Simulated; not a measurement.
# GaAsH (quartet): PBE, BLYP, r2SCAN, B97M-V, PBE0, B3LYP, wB97M-V, B2PLYP over vertical spin and charge gaps, def2-QZVPP

How well do these functionals follow the top wave-function level for GaAsH (quartet) over vertical spin and charge gaps?

Method: def2-QZVPP, all electrons in the functionals, frozen cores in the correlation of double hybrids and RPA; program: unnamed code, Gaussian basis.

Plan: PBE, BLYP, r2SCAN, B97M-V, PBE0, B3LYP, wB97M-V, B2PLYP, at charge 0, quartet; charge 0, doublet; charge 0, sextet; charge 1, triplet; charge 1, quintet (not every functional at every point).

10 further runs of the same task are left out: 1 that didn't finish, 9 set aside as unsound or not needed.

## Step 1: What is computed

The geometry is a PBE0/def2-TZVP stationary point (not a proven minimum). No spin-orbit coupling is included. The filled d shell of Ga, As may be among the frozen orbitals whatever the setting's name suggests; the logs give the count.

3 atoms, charge 0, spin multiplicity 4.

Atoms are counted from 1 here; the program's logs count them from 0.

Bond lengths: Ga1–As2 2.510 Å, Ga1–H3 1.618 Å. Angles: As2–Ga1–H3 115.1°.

No dispersion term is added; B97M-V, wB97M-V hold VV10 nonlocal correlation. B3LYP takes the VWN-RPA correlation.

The geometry shown and the zero of energy belong to the point charge 0, quartet. The yardstick, RCCSD(T), and other wave-function levels (R restricted, U unrestricted, valence and pair active spaces) come from earlier runs.

## Step 2: PBE, charge 0, quartet

in.yaml reads:

```yaml
crystal:
  periodic: [false, false, false]
  atoms:
    - {symbol: Ga, position_ang: [0.000000, -0.505457, 0.594301]}
    - {symbol: As, position_ang: [0.000000, -0.435519, -1.914688]}
    - {symbol: H, position_ang: [0.000000, 0.940976, 1.320387]}
basis:
  gaussian: {orbitals: "def2-QZVPP.json"}
magnetization: {spin_polarized: true, initial_magnetization: 3}
hamiltonian: {xc: {name: PBE}}
output: {orbitals: {seedname: orbitals}}
```

Started as:

```sh
dft run in.yaml --threads 1 --pin off --events-out ev --progress --plain --max-ram 2393MiB
```

Output, cut to the lines that bear on the results:

```text
Functional definition: PBE
  name "PBE"
  cite "Perdew, Burke & Ernzerhof, Phys. Rev. Lett. 77, 3865 (1996) doi:10.1103/PhysRevLett.77.3865"
  parent pbe
[...]
1062 factors; their error is unknown
[...]
mean field -113219.08898438 eV, -4160.7247775212 hartree, gradient 7.4e-6 eV, S^2 3.754725; 4 other end points of the search recorded, 0 dependent functions left out
reference -113219.08902533 eV, -4160.7247790260 hartree; 34, 31 occupied and 174, 177 virtual orbitals, 1062 factors
Total energy: -113219.08902533 eV, -4160.7247790260 hartree
```

It took 16 s on 1 thread of Arm Neoverse V2, shared host; peak memory 0.5 GiB.

From the report: ⟨S²⟩ of the determinant 3.755 (pure quartet: 3.75).

## Step 3: PBE, charge 0, sextet

Edit in.yaml of step 2 so:

```diff
@@ -8,3 +8,3 @@
   gaussian: {orbitals: "def2-QZVPP.json"}
-magnetization: {spin_polarized: true, initial_magnetization: 3}
+magnetization: {spin_polarized: true, initial_magnetization: 5}
 hamiltonian: {xc: {name: PBE}}
```

Same command.

Output, cut to the lines that bear on the results:

```text
Functional definition: PBE
  name "PBE"
  cite "Perdew, Burke & Ernzerhof, Phys. Rev. Lett. 77, 3865 (1996) doi:10.1103/PhysRevLett.77.3865"
  parent pbe
[...]
1062 factors; their error is unknown
[...]
mean field -113215.70762432 eV, -4160.6005148308 hartree, gradient 1.6e-5 eV, S^2 8.754105; 0 other end points of the search recorded, 0 dependent functions left out
reference -113215.70766761 eV, -4160.6005164219 hartree; 35, 30 occupied and 173, 178 virtual orbitals, 1062 factors
Total energy: -113215.70766761 eV, -4160.6005164219 hartree
```

It took 6 s on 1 thread of Arm Neoverse V2, shared host; peak memory 0.27 GiB.

From the report: ⟨S²⟩ of the determinant 8.754 (pure sextet: 8.75).

From charge 0, quartet: +78.0 kcal/mol.

## Step 4: PBE, charge 1, triplet

Edit in.yaml of step 3 so:

```diff
@@ -8,3 +8,4 @@
   gaussian: {orbitals: "def2-QZVPP.json"}
-magnetization: {spin_polarized: true, initial_magnetization: 5}
+total_charge: 1
+magnetization: {spin_polarized: true, initial_magnetization: 2}
 hamiltonian: {xc: {name: PBE}}
```

Same command.

Output, cut to the lines that bear on the results:

```text
Functional definition: PBE
  name "PBE"
  cite "Perdew, Burke & Ernzerhof, Phys. Rev. Lett. 77, 3865 (1996) doi:10.1103/PhysRevLett.77.3865"
  parent pbe
[...]
1062 factors; their error is unknown
[...]
mean field -113211.78306017 eV, -4160.4562897586 hartree, gradient 1.7e-5 eV, S^2 2.023751; 6 other end points of the search recorded, 0 dependent functions left out
reference -113211.78310425 eV, -4160.4562913783 hartree; 33, 31 occupied and 175, 177 virtual orbitals, 1062 factors
Total energy: -113211.78310425 eV, -4160.4562913783 hartree
```

Wall time 20 s (1 thread of Arm Neoverse V2, shared host); peak memory 0.47 GiB.

From the report: ⟨S²⟩ of the determinant 2.024 (pure triplet: 2.00).

From charge 0, quartet: +168.5 kcal/mol.

## Step 5: PBE, charge 1, quintet

Edit in.yaml of step 4 so:

```diff
@@ -9,3 +9,3 @@
 total_charge: 1
-magnetization: {spin_polarized: true, initial_magnetization: 2}
+magnetization: {spin_polarized: true, initial_magnetization: 4}
 hamiltonian: {xc: {name: PBE}}
```

The command is unchanged.

Output, cut to the lines that bear on the results:

```text
Functional definition: PBE
  name "PBE"
  cite "Perdew, Burke & Ernzerhof, Phys. Rev. Lett. 77, 3865 (1996) doi:10.1103/PhysRevLett.77.3865"
  parent pbe
[...]
1062 factors; their error is unknown
[...]
mean field -113210.08740941 eV, -4160.3939757424 hartree, gradient 1.6e-5 eV, S^2 6.006057; 0 other end points of the search recorded, 0 dependent functions left out
reference -113210.08745709 eV, -4160.3939774945 hartree; 34, 30 occupied and 174, 178 virtual orbitals, 1062 factors
Total energy: -113210.08745709 eV, -4160.3939774945 hartree
```

Wall time 5.5 s (1 thread of Arm Neoverse V2, shared host); peak memory 0.27 GiB.

From the report: ⟨S²⟩ of the determinant 6.006 (pure quintet: 6.00).

From charge 0, quartet: +207.6 kcal/mol.

## Step 6: BLYP, charge 0, quartet

Edit in.yaml of step 5 so:

```diff
@@ -8,5 +8,3 @@
   gaussian: {orbitals: "def2-QZVPP.json"}
-total_charge: 1
-magnetization: {spin_polarized: true, initial_magnetization: 4}
-hamiltonian: {xc: {name: PBE}}
-output: {orbitals: {seedname: orbitals}}
+magnetization: {spin_polarized: true, initial_magnetization: 3}
+hamiltonian: {xc: {name: BLYP}}
```

Launched as before.

Output, cut to the lines that bear on the results:

```text
Functional definition: BLYP
  name "BLYP"
  cite "Becke, Phys. Rev. A 38, 3098 (1988) doi:10.1103/PhysRevA.38.3098"
  cite "Lee, Yang & Parr, Phys. Rev. B 37, 785 (1988) doi:10.1103/PhysRevB.37.785"
[...]
1062 factors; their error is unknown
[...]
mean field -113239.59613428 eV, -4161.4784013797 hartree, gradient 2.2e-5 eV, S^2 3.753616; 4 other end points of the search recorded, 0 dependent functions left out
reference -113239.59641468 eV, -4161.4784116841 hartree; 34, 31 occupied and 174, 177 virtual orbitals, 1062 factors
Total energy: -113239.59641468 eV, -4161.4784116841 hartree
```

Wall time 16 s (1 thread of Arm Neoverse V2, shared host); peak memory 0.5 GiB.

From the report: ⟨S²⟩ of the determinant 3.754 (pure quartet: 3.75).

## Step 7: BLYP, charge 0, sextet

Edit in.yaml of step 6 so:

```diff
@@ -8,3 +8,3 @@
   gaussian: {orbitals: "def2-QZVPP.json"}
-magnetization: {spin_polarized: true, initial_magnetization: 3}
+magnetization: {spin_polarized: true, initial_magnetization: 5}
 hamiltonian: {xc: {name: BLYP}}
```

Same command.

Output, cut to the lines that bear on the results:

```text
Functional definition: BLYP
  name "BLYP"
  cite "Becke, Phys. Rev. A 38, 3098 (1988) doi:10.1103/PhysRevA.38.3098"
  cite "Lee, Yang & Parr, Phys. Rev. B 37, 785 (1988) doi:10.1103/PhysRevB.37.785"
[...]
1062 factors; their error is unknown
[...]
mean field -113235.99879791 eV, -4161.3462017065 hartree, gradient 7.7e-5 eV, S^2 8.753913; 0 other end points of the search recorded, 0 dependent functions left out
reference -113235.99907345 eV, -4161.3462118324 hartree; 35, 30 occupied and 173, 178 virtual orbitals, 1062 factors
Total energy: -113235.99907345 eV, -4161.3462118324 hartree
```

Run time: 5.5 s. Hardware: 1 thread of Arm Neoverse V2, shared host; peak memory 0.27 GiB.

From the report: ⟨S²⟩ of the determinant 8.754 (pure sextet: 8.75).

From charge 0, quartet: +83.0 kcal/mol.

## Step 8: BLYP, charge 1, triplet

Edit in.yaml of step 7 so:

```diff
@@ -8,3 +8,4 @@
   gaussian: {orbitals: "def2-QZVPP.json"}
-magnetization: {spin_polarized: true, initial_magnetization: 5}
+total_charge: 1
+magnetization: {spin_polarized: true, initial_magnetization: 2}
 hamiltonian: {xc: {name: BLYP}}
```

The command is unchanged.

Output, cut to the lines that bear on the results:

```text
Functional definition: BLYP
  name "BLYP"
  cite "Becke, Phys. Rev. A 38, 3098 (1988) doi:10.1103/PhysRevA.38.3098"
  cite "Lee, Yang & Parr, Phys. Rev. B 37, 785 (1988) doi:10.1103/PhysRevB.37.785"
[...]
1062 factors; their error is unknown
[...]
mean field -113232.44687758 eV, -4161.2156710419 hartree, gradient 2.1e-5 eV, S^2 2.015079; 7 other end points of the search recorded, 0 dependent functions left out
reference -113232.44716940 eV, -4161.2156817660 hartree; 33, 31 occupied and 175, 177 virtual orbitals, 1062 factors
Total energy: -113232.44716940 eV, -4161.2156817660 hartree
```

Wall time 30 s (1 thread of Arm Neoverse V2, shared host); peak memory 0.52 GiB.

From the report: ⟨S²⟩ of the determinant 2.015 (pure triplet: 2.00).

From charge 0, quartet: +164.9 kcal/mol.

## Step 9: BLYP, charge 1, quintet

Edit in.yaml of step 8 so:

```diff
@@ -9,3 +9,3 @@
 total_charge: 1
-magnetization: {spin_polarized: true, initial_magnetization: 2}
+magnetization: {spin_polarized: true, initial_magnetization: 4}
 hamiltonian: {xc: {name: BLYP}}
```

Same command.

Output, cut to the lines that bear on the results:

```text
Functional definition: BLYP
  name "BLYP"
  cite "Becke, Phys. Rev. A 38, 3098 (1988) doi:10.1103/PhysRevA.38.3098"
  cite "Lee, Yang & Parr, Phys. Rev. B 37, 785 (1988) doi:10.1103/PhysRevB.37.785"
[...]
1062 factors; their error is unknown
[...]
mean field -113230.63792633 eV, -4161.1491933098 hartree, gradient 4.4e-5 eV, S^2 6.005468; 0 other end points of the search recorded, 0 dependent functions left out
reference -113230.63821944 eV, -4161.1492040813 hartree; 34, 30 occupied and 174, 178 virtual orbitals, 1062 factors
Total energy: -113230.63821944 eV, -4161.1492040813 hartree
```

Run time: 6.5 s. Hardware: 1 thread of Arm Neoverse V2, shared host; peak memory 0.27 GiB.

From the report: ⟨S²⟩ of the determinant 6.005 (pure quintet: 6.00).

From charge 0, quartet: +206.6 kcal/mol.

## Step 10: r2SCAN, charge 0, quartet

Edit in.yaml of step 9 so:

```diff
@@ -8,4 +8,3 @@
   gaussian: {orbitals: "def2-QZVPP.json"}
-total_charge: 1
-magnetization: {spin_polarized: true, initial_magnetization: 4}
-hamiltonian: {xc: {name: BLYP}}
+magnetization: {spin_polarized: true, initial_magnetization: 3}
+hamiltonian: {xc: {name: r2SCAN}}
```

Same command.

Output, cut to the lines that bear on the results:

```text
Functional definition: r2SCAN
  name "r2SCAN"
  cite "Furness, Kaplan, Ning, Perdew & Sun, J. Phys. Chem. Lett. 11, 8208 (2020) doi:10.1021/acs.jpclett.0c02405"
  cite "Furness, Kaplan, Ning, Perdew & Sun, J. Phys. Chem. Lett. 11, 9248 (2020) doi:10.1021/acs.jpclett.0c03077"
  parent r2scan
[...]
1062 factors; their error is unknown
[...]
mean field -113235.51351443 eV, -4161.3283678673 hartree, gradient 3.5e-5 eV, S^2 3.761537; 0 other end points of the search recorded, 0 dependent functions left out
reference -113235.51353296 eV, -4161.3283685486 hartree; 34, 31 occupied and 174, 177 virtual orbitals, 1062 factors
Total energy: -113235.51353296 eV, -4161.3283685486 hartree
```

It took 13 s on 1 thread of Arm Neoverse V2, shared host; peak memory 0.31 GiB.

From the report: ⟨S²⟩ of the determinant 3.762 (pure quartet: 3.75).

## Step 11: r2SCAN, charge 0, sextet

Edit in.yaml of step 10 so:

```diff
@@ -8,3 +8,3 @@
   gaussian: {orbitals: "def2-QZVPP.json"}
-magnetization: {spin_polarized: true, initial_magnetization: 3}
+magnetization: {spin_polarized: true, initial_magnetization: 5}
 hamiltonian: {xc: {name: r2SCAN}}
```

Launched as before.

Output, cut to the lines that bear on the results:

```text
Functional definition: r2SCAN
  name "r2SCAN"
  cite "Furness, Kaplan, Ning, Perdew & Sun, J. Phys. Chem. Lett. 11, 8208 (2020) doi:10.1021/acs.jpclett.0c02405"
  cite "Furness, Kaplan, Ning, Perdew & Sun, J. Phys. Chem. Lett. 11, 9248 (2020) doi:10.1021/acs.jpclett.0c03077"
  parent r2scan
[...]
1062 factors; their error is unknown
[...]
mean field -113232.20108749 eV, -4161.2066384226 hartree, gradient 6.3e-5 eV, S^2 8.758974; 0 other end points of the search recorded, 0 dependent functions left out
reference -113232.20110724 eV, -4161.2066391484 hartree; 35, 30 occupied and 173, 178 virtual orbitals, 1062 factors
Total energy: -113232.20110724 eV, -4161.2066391484 hartree
```

Wall time 13 s (1 thread of Arm Neoverse V2, shared host); peak memory 0.31 GiB.

From the report: ⟨S²⟩ of the determinant 8.759 (pure sextet: 8.75).

From charge 0, quartet: +76.4 kcal/mol.

## Step 12: r2SCAN, charge 1, triplet

Edit in.yaml of step 11 so:

```diff
@@ -8,3 +8,4 @@
   gaussian: {orbitals: "def2-QZVPP.json"}
-magnetization: {spin_polarized: true, initial_magnetization: 5}
+total_charge: 1
+magnetization: {spin_polarized: true, initial_magnetization: 2}
 hamiltonian: {xc: {name: r2SCAN}}
```

The command is unchanged.

Output, cut to the lines that bear on the results:

```text
Functional definition: r2SCAN
  name "r2SCAN"
  cite "Furness, Kaplan, Ning, Perdew & Sun, J. Phys. Chem. Lett. 11, 8208 (2020) doi:10.1021/acs.jpclett.0c02405"
  cite "Furness, Kaplan, Ning, Perdew & Sun, J. Phys. Chem. Lett. 11, 9248 (2020) doi:10.1021/acs.jpclett.0c03077"
  parent r2scan
[...]
1062 factors; their error is unknown
[...]
mean field -113227.98052007 eV, -4161.0515354308 hartree, gradient 3.3e-5 eV, S^2 2.039908; 2 other end points of the search recorded, 0 dependent functions left out
reference -113227.98053772 eV, -4161.0515360793 hartree; 33, 31 occupied and 175, 177 virtual orbitals, 1062 factors
Total energy: -113227.98053772 eV, -4161.0515360793 hartree
```

Run time: 20 s. Hardware: 1 thread of Arm Neoverse V2, shared host; peak memory 0.31 GiB.

From the report: ⟨S²⟩ of the determinant 2.040 (pure triplet: 2.00).

From charge 0, quartet: +173.7 kcal/mol.

## Step 13: r2SCAN, charge 1, quintet

Edit in.yaml of step 12 so:

```diff
@@ -9,3 +9,3 @@
 total_charge: 1
-magnetization: {spin_polarized: true, initial_magnetization: 2}
+magnetization: {spin_polarized: true, initial_magnetization: 4}
 hamiltonian: {xc: {name: r2SCAN}}
```

Same command.

Output, cut to the lines that bear on the results:

```text
Functional definition: r2SCAN
  name "r2SCAN"
  cite "Furness, Kaplan, Ning, Perdew & Sun, J. Phys. Chem. Lett. 11, 8208 (2020) doi:10.1021/acs.jpclett.0c02405"
  cite "Furness, Kaplan, Ning, Perdew & Sun, J. Phys. Chem. Lett. 11, 9248 (2020) doi:10.1021/acs.jpclett.0c03077"
  parent r2scan
[...]
1062 factors; their error is unknown
[...]
mean field -113226.46138990 eV, -4160.9957084267 hartree, gradient 7.7e-5 eV, S^2 6.014558; 0 other end points of the search recorded, 0 dependent functions left out
reference -113226.46140825 eV, -4160.9957091013 hartree; 34, 30 occupied and 174, 178 virtual orbitals, 1062 factors
Total energy: -113226.46140825 eV, -4160.9957091013 hartree
```

It took 14 s on 1 thread of Arm Neoverse V2, shared host; peak memory 0.31 GiB.

From the report: ⟨S²⟩ of the determinant 6.015 (pure quintet: 6.00).

From charge 0, quartet: +208.7 kcal/mol.

[end of part 1 of 3]
